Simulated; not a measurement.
# CH₅BOSi: single points with varied inputs

How do the results and run time of CH₅BOSi respond when the settings are drawn wide?

Computed with an electronic-structure code, Gaussian basis. Level: the settings change from run to run.

### Step 1. The geometry

The geometry comes from an earlier relaxation with PBE0-D4 in a triple-zeta def2 set; it is a stationary point, not always the lowest conformer.

SMILES `CB1O[SiH2]1`, 9 atoms, charge 0, spin multiplicity 1.

Atoms are counted from 1 here; the program's logs count them from 0.

Bond lengths: C1–B2 1.546 Å, C1–H5 1.093 Å, C1–H6 1.094 Å, C1–H7 1.094 Å, B2–O3 1.346 Å, B2–Si4 1.908 Å, O3–Si4 1.749 Å, Si4–H8 1.484 Å, Si4–H9 1.484 Å. Angles: B2–C1–H5 112.2°, B2–C1–H6 110.2°, B2–C1–H7 110.2°, H5–C1–H6 109.0°, H5–C1–H7 109.0°, H6–C1–H7 106.2°, C1–B2–O3 133.7°, C1–B2–Si4 164.1°, O3–B2–Si4 62.2°, B2–O3–Si4 74.9°, B2–Si4–O3 42.9°, B2–Si4–H8 124.7°, B2–Si4–H9 124.7°, O3–Si4–H8 111.2°, O3–Si4–H9 111.2°, H8–Si4–H9 109.8°.

### Step 2. wPBEh/def2-SVP

This run has a grid of angular degree 23.

File in.yaml:

```yaml
crystal:
  periodic: [false, false, false]
  atoms:
    - {symbol: C, position_ang: [-0.539515, 0.926499, -1.228037]}
    - {symbol: B, position_ang: [0.066060, 0.055942, -0.103596]}
    - {symbol: O, position_ang: [1.315404, -0.351968, 0.185032]}
    - {symbol: Si, position_ang: [0.309213, -1.041582, 1.438641]}
    - {symbol: H, position_ang: [0.220026, 1.280788, -1.929275]}
    - {symbol: H, position_ang: [-1.058781, 1.788947, -0.799712]}
    - {symbol: H, position_ang: [-1.295254, 0.358581, -1.778813]}
    - {symbol: H, position_ang: [0.370462, -2.523779, 1.420010]}
    - {symbol: H, position_ang: [0.700985, -0.539526, 2.778550]}
basis:
  gaussian: {orbitals: def2-SVP, final_grid: {core_spheres: 8, valence_spheres: 7, degree: 23}}
hamiltonian: {xc: {name: wPBEh}}
output: {forces: true}
```

Launch:

```
dft run in.yaml --threads 2 --pin off --events-out ev --progress --plain --max-ram 4352MiB
```

The log of the run:

```text
Functional definition: wPBEh
  name "wPBEh"
  cite "Heyd, Scuseria & Ernzerhof, J. Chem. Phys. 118, 8207 (2003) doi:10.1063/1.1564060"
  cite "Krukau, Vydrov, Izmaylov & Scuseria, J. Chem. Phys. 125, 224106 (2006) doi:10.1063/1.2404663"
  cite "Heyd & Scuseria, J. Chem. Phys. 120, 7274 (2004) doi:10.1063/1.1668634"
  cite "Ernzerhof & Perdew, J. Chem. Phys. 109, 3313 (1998) doi:10.1063/1.476928"
  cite "Perdew, Burke & Ernzerhof, Phys. Rev. Lett. 77, 3865 (1996) doi:10.1103/PhysRevLett.77.3865"
  parent pbe
  parameter a = 0.25
  parameter omega = 0.11/bohr
  exchange = wpbe_x - a*pbe_x_sr(omega) + a*exact_x_sr(omega)
  correlation = pbe_c
841 factors; integrals over basis functions are off by at most 1.1e-3 eV
83 factors; integrals over basis functions are off by at most 4.8e-7 eV
mean field evaluation 1: about -11700.2286 eV, gradient 5.8e1 eV
mean field evaluation 2: about -11680.4265 eV, gradient 1.1e2 eV
mean field evaluation 4: about -11707.4871 eV, gradient 6.2e0 eV
mean field evaluation 8: about -11707.6982 eV, gradient 6.2e-1 eV
mean field evaluation 16: about -11707.6995 eV, gradient 2.2e-5 eV
mean field -11707.69953054 eV, -430.2500219835 hartree, gradient 2.2e-5 eV, S^2 0.000000; 0 other end points of the search recorded, 0 dependent functions left out
the calculation of the forces begins
reference -11707.69957012 eV, -430.2500234381 hartree; 19, 19 occupied and 66, 66 virtual orbitals, 841 factors
Total energy: -11707.69957012 eV, -430.2500234381 hartree
Atom 0 at    -0.539515     0.926499    -1.228037 Å, force     0.041382    -0.070363     0.094241 eV/Å
Atom 1 at     0.066060     0.055942    -0.103596 Å, force     0.183537    -0.023689    -0.019359 eV/Å
Atom 2 at     1.315404    -0.351968     0.185032 Å, force     0.239252     0.291597    -0.478216 eV/Å
Atom 3 at     0.309213    -1.041582     1.438641 Å, force    -0.393431    -0.259108     0.474662 eV/Å
Atom 4 at     0.220026     1.280788    -1.929275 Å, force     0.204105     0.080247    -0.166557 eV/Å
Atom 5 at    -1.058781     1.788947    -0.799712 Å, force    -0.129761     0.214069     0.111579 eV/Å
Atom 6 at    -1.295254     0.358581    -1.778813 Å, force    -0.188668    -0.145312    -0.134072 eV/Å
Atom 7 at     0.370462    -2.523779     1.420010 Å, force     0.004695    -0.136795    -0.005324 eV/Å
Atom 8 at     0.700985    -0.539526     2.778550 Å, force     0.038889     0.049353     0.123047 eV/Å
Dipole moment:    -0.251218     0.053022    -0.016071 e Å
```

Wall time 0.95 s (2 threads of Arm Neoverse V2, shared host).

Largest force 0.669 eV/Å, dipole 1.24 D.

### Step 3. r2SCANh/x2c-TZVPPall

Options: finite nuclei, D3(BJ) dispersion, high accuracy.

Changes to in.yaml since step 2:

```diff
@@ -13,4 +13,4 @@
 basis:
-  gaussian: {orbitals: def2-SVP, final_grid: {core_spheres: 8, valence_spheres: 7, degree: 23}}
-hamiltonian: {xc: {name: wPBEh}}
-output: {forces: true}
+  gaussian: {orbitals: x2c-TZVPPall, nuclear_model: gaussian}
+hamiltonian: {xc: {name: r2SCANh}, dispersion: d3bj}
+accuracy: high
```

Launched as before.

The log of the run:

```text
Warning: the engine holds no damping parameters fitted to this dispersion correction and functional, so the run takes those fitted to r2scanh beside the three-body term, which d3bj leaves out (hamiltonian.dispersion, under Limitations)
Functional definition: r2SCANh
  name "r2SCANh"
  cite "Bursch, Neugebauer, Ehlert & Grimme, J. Chem. Phys. 156, 134105 (2022) doi:10.1063/5.0086040"
  cite "Furness, Kaplan, Ning, Perdew & Sun, J. Phys. Chem. Lett. 11, 8208 (2020) doi:10.1021/acs.jpclett.0c02405"
  cite "Furness, Kaplan, Ning, Perdew & Sun, J. Phys. Chem. Lett. 11, 9248 (2020) doi:10.1021/acs.jpclett.0c03077"
  parent r2scan
  parameter a = 0.1
  parameter k0 = 0.174
  parameter k1 = 0.065
  parameter a1 = 4.9479
  exchange = (1 - a)*r2scan_x(k0 = k0, k1 = k1, a1 = a1) + a*exact_x
  correlation = r2scan_c
3573 factors; integrals over basis functions are off by at most 3.8e-8 eV
mean field evaluation 1: about -11727.7420 eV, gradient 6.9e1 eV
mean field evaluation 2: about -11699.9716 eV, gradient 1.3e2 eV
mean field evaluation 4: about -11737.2302 eV, gradient 8.6e0 eV
mean field evaluation 8: about -11737.4436 eV, gradient 8.2e-1 eV
mean field evaluation 16: about -11737.4451 eV, gradient 5.5e-5 eV
mean field -11737.44509109 eV, -431.3431511714 hartree, gradient 3.9e-8 eV, S^2 0.000000; 0 other end points of the search recorded, 0 dependent functions left out
reference -11737.44509199 eV, -431.3431512044 hartree; 19, 19 occupied and 186, 186 virtual orbitals, 3573 factors
Total energy: -11737.48878888 eV, -431.3447570357 hartree
Relativity: scalar
```

Wall time 16 s (2 threads of Arm Neoverse V2, shared host); peak memory 1.1 GiB.

### Step 4. wB97X/def2-TZVP

This run has multiplicity 3, relativity set to none.

Changes to in.yaml since step 3:

```diff
@@ -13,4 +13,4 @@
 basis:
-  gaussian: {orbitals: x2c-TZVPPall, nuclear_model: gaussian}
-hamiltonian: {xc: {name: r2SCANh}, dispersion: d3bj}
-accuracy: high
+  gaussian: {orbitals: def2-TZVP}
+magnetization: {spin_polarized: true, initial_magnetization: 2}
+hamiltonian: {xc: {name: wB97X}, pseudopotentials: {relativity: none}}
```

Same command.

The log of the run:

```text
Functional definition: wB97X
  name "wB97X"
  cite "Chai & Head-Gordon, J. Chem. Phys. 128, 084106 (2008) doi:10.1063/1.2834918"
  cite "Becke, J. Chem. Phys. 107, 8554 (1997) doi:10.1063/1.475007"
  parameter omega = 0.3/bohr
  parameter cx = 0.157706
  parameter cx1 = 0.726479
  parameter cx2 = 1.04760
  parameter cx3 = -5.70635
  parameter cx4 = 13.2794
  parameter css1 = -4.33879
  parameter css2 = 18.2308
  parameter css3 = -31.7430
  parameter css4 = 17.2901
  parameter cos1 = 2.37031
  parameter cos2 = -11.3995
  parameter cos3 = 6.58405
  parameter cos4 = -3.78132
  # The coefficients of nought are those of the uniform gas.
  exchange = spin_sum(e_x_unif_sr(omega)*poly(b97_u_x, 1 - cx, cx1, cx2, cx3, cx4)) + cx*exact_x_sr(omega)
      + exact_x_lr(omega)
  correlation = spin_sum(e_c_pw_same_spin*poly(b97_u_same, 1, css1, css2, css3, css4))
      + integral(e_c_pw_opposite_spin*poly(b97_u_opposite, 1, cos1, cos2, cos3, cos4))
972 factors; their error is unknown
269 factors; integrals over basis functions are off by at most 1.3e-5 eV
mean field evaluation 1: about -11710.2386 eV, gradient 4.0e1 eV
mean field evaluation 2: about -11707.4918 eV, gradient 5.0e1 eV
mean field evaluation 4: about -11716.7314 eV, gradient 2.4e0 eV
mean field evaluation 8: about -11716.7756 eV, gradient 7.6e-2 eV
mean field evaluation 16: about -11716.7897 eV, gradient 1.8e-3 eV
mean field evaluation 32: about -11716.7897 eV, gradient 3.5e-5 eV
mean field -11716.78972936 eV, -430.5840806285 hartree, gradient 8.7e-6 eV, S^2 2.005864; 2 other end points of the search recorded, 0 dependent functions left out
reference -11716.78970086 eV, -430.5840795813 hartree; 20, 18 occupied and 140, 142 virtual orbitals, 972 factors
Total energy: -11716.78970086 eV, -430.5840795813 hartree
```

Wall time 28 s (2 threads of Arm Neoverse V2, shared host); peak memory 0.67 GiB.

⟨S²⟩ 2.006.

### Step 5. rPW86-PBE/def2-TZVPP

Set apart from the defaults: charge +1, multiplicity 2, restricted open-shell orbitals, atoms shaken by 0.03 Å, finite nuclei, high accuracy.

File in.yaml:

```yaml
crystal:
  periodic: [false, false, false]
  atoms:
    - {symbol: C, position_ang: [-0.561584, 0.903357, -1.157979]}
    - {symbol: B, position_ang: [0.039808, 0.062775, -0.050591]}
    - {symbol: O, position_ang: [1.306605, -0.313874, 0.181838]}
    - {symbol: Si, position_ang: [0.317811, -1.012072, 1.421036]}
    - {symbol: H, position_ang: [0.217164, 1.290181, -1.932079]}
    - {symbol: H, position_ang: [-1.071566, 1.775711, -0.810382]}
    - {symbol: H, position_ang: [-1.336532, 0.384634, -1.751454]}
    - {symbol: H, position_ang: [0.344016, -2.561544, 1.434787]}
    - {symbol: H, position_ang: [0.685719, -0.490932, 2.758835]}
basis:
  gaussian: {orbitals: def2-TZVPP, nuclear_model: gaussian}
total_charge: 1
magnetization: {spin_polarized: false, initial_magnetization: 1}
hamiltonian: {xc: {name: rPW86-PBE}}
accuracy: high
output: {forces: true}
```

Same command.

The log of the run:

```text
Functional definition: rPW86-PBE
  name "rPW86-PBE"
  cite "Murray, Lee & Langreth, J. Chem. Theory Comput. 5, 2754 (2009) doi:10.1021/ct900365q"
  cite "Perdew, Burke & Ernzerhof, Phys. Rev. Lett. 77, 3865 (1996) doi:10.1103/PhysRevLett.77.3865"
  parent pbe
  exchange = rpw86_x
  correlation = pbe_c
3565 factors; integrals over basis functions are off by at most 2.3e-8 eV
mean field evaluation 1: about -11695.6600 eV, gradient 1.2e2 eV
mean field evaluation 2: about -11695.6561 eV, gradient 1.2e2 eV
mean field evaluation 4: about -11722.7579 eV, gradient 4.7e1 eV
mean field evaluation 8: about -11728.9865 eV, gradient 1.6e0 eV
mean field evaluation 16: about -11728.9904 eV, gradient 3.0e-3 eV
mean field evaluation 32: about -11728.1851 eV, gradient 2.7e0 eV
mean field -11728.99035912 eV, -431.0324455023 hartree, gradient 2.6e-8 eV, S^2 0.750000; 2 other end points of the search recorded, 0 dependent functions left out
the calculation of the forces begins
reference -11728.99037387 eV, -431.0324460446 hartree; 19, 18 occupied and 186, 187 virtual orbitals, 3565 factors
Total energy: -11728.99037387 eV, -431.0324460446 hartree
Atom 0 at    -0.561584     0.903357    -1.157979 Å, force    -0.226876     0.181797    -1.759099 eV/Å
Atom 1 at     0.039808     0.062775    -0.050591 Å, force     1.534978     2.778400    -4.595742 eV/Å
Atom 2 at     1.306605    -0.313874     0.181838 Å, force    -1.478881    -0.290940     0.753778 eV/Å
Atom 3 at     0.317811    -1.012072     1.421036 Å, force     2.027957    -3.947930     3.946779 eV/Å
Atom 4 at     0.217164     1.290181    -1.932079 Å, force    -0.639184    -0.840633     1.355680 eV/Å
Atom 5 at    -1.071566     1.775711    -0.810382 Å, force    -0.483940     0.831584     0.542138 eV/Å
Atom 6 at    -1.336532     0.384634    -1.751454 Å, force     0.150738    -0.121497     0.189287 eV/Å
Atom 7 at     0.344016    -2.561544     1.434787 Å, force    -0.461611     1.057672    -0.361194 eV/Å
Atom 8 at     0.685719    -0.490932     2.758835 Å, force    -0.423182     0.351548    -0.071627 eV/Å
Dipole moment:    -0.387413    -0.058128     0.167214 e Å
```

It took 37 s on 2 threads of Arm Neoverse V2, shared host; peak memory 1.4 GiB.

Largest force 5.939 eV/Å.

### Step 6. B97/ANO-RCC-VTZP

This run has a point charge of -1.00 e beside it, high accuracy.

File in.yaml:

```yaml
crystal:
  periodic: [false, false, false]
  atoms:
    - {symbol: C, position_ang: [-0.539515, 0.926499, -1.228037]}
    - {symbol: B, position_ang: [0.066060, 0.055942, -0.103596]}
    - {symbol: O, position_ang: [1.315404, -0.351968, 0.185032]}
    - {symbol: Si, position_ang: [0.309213, -1.041582, 1.438641]}
    - {symbol: H, position_ang: [0.220026, 1.280788, -1.929275]}
    - {symbol: H, position_ang: [-1.058781, 1.788947, -0.799712]}
    - {symbol: H, position_ang: [-1.295254, 0.358581, -1.778813]}
    - {symbol: H, position_ang: [0.370462, -2.523779, 1.420010]}
    - {symbol: H, position_ang: [0.700985, -0.539526, 2.778550]}
basis:
  gaussian: {orbitals: ANO-RCC-VTZP, point_charges: [{charge: -1.00, position_ang: [4.247, 0.472, 0.414]}]}
hamiltonian: {xc: {name: B97}}
accuracy: high
```

Same command.

The log of the run:

```text
Functional definition: B97
  name "B97"
  cite "Becke, J. Chem. Phys. 107, 8554 (1997) doi:10.1063/1.475007"
  parameter cx = 0.1943
  parameter cx0 = 0.8094
  parameter cx1 = 0.5073
  parameter cx2 = 0.7481
  parameter css0 = 0.1737
  parameter css1 = 2.3487
  parameter css2 = -2.4868
  parameter cos0 = 0.9454
  parameter cos1 = 0.7471
  parameter cos2 = -4.5961
  exchange = spin_sum(e_x_unif_s*poly(b97_u_x, cx0, cx1, cx2)) + cx*exact_x
  correlation = spin_sum(e_c_pw_same_spin*poly(b97_u_same, css0, css1, css2))
      + integral(e_c_pw_opposite_spin*poly(b97_u_opposite, cos0, cos1, cos2))
3714 factors; integrals over basis functions are off by at most 3.5e-9 eV
mean field evaluation 1: about -11729.9508 eV, gradient 6.4e1 eV
mean field evaluation 2: about -11709.1948 eV, gradient 1.1e2 eV
mean field evaluation 4: about -11738.1501 eV, gradient 6.9e0 eV
mean field evaluation 8: about -11738.3822 eV, gradient 7.6e-1 eV
mean field evaluation 16: about -11738.3838 eV, gradient 5.7e-5 eV
mean field -11738.38376707 eV, -431.3776468777 hartree, gradient 7.3e-8 eV, S^2 0.000000; 0 other end points of the search recorded, 0 dependent functions left out
reference -11738.38377097 eV, -431.3776470210 hartree; 19, 19 occupied and 175, 175 virtual orbitals, 3714 factors
Total energy: -11738.38377097 eV, -431.3776470210 hartree
Relativity: scalar
```

Run time: 89 s. Hardware: 2 threads of Arm Neoverse V2, shared host; peak memory 1.4 GiB.

(Continued in part 2 of 2.)
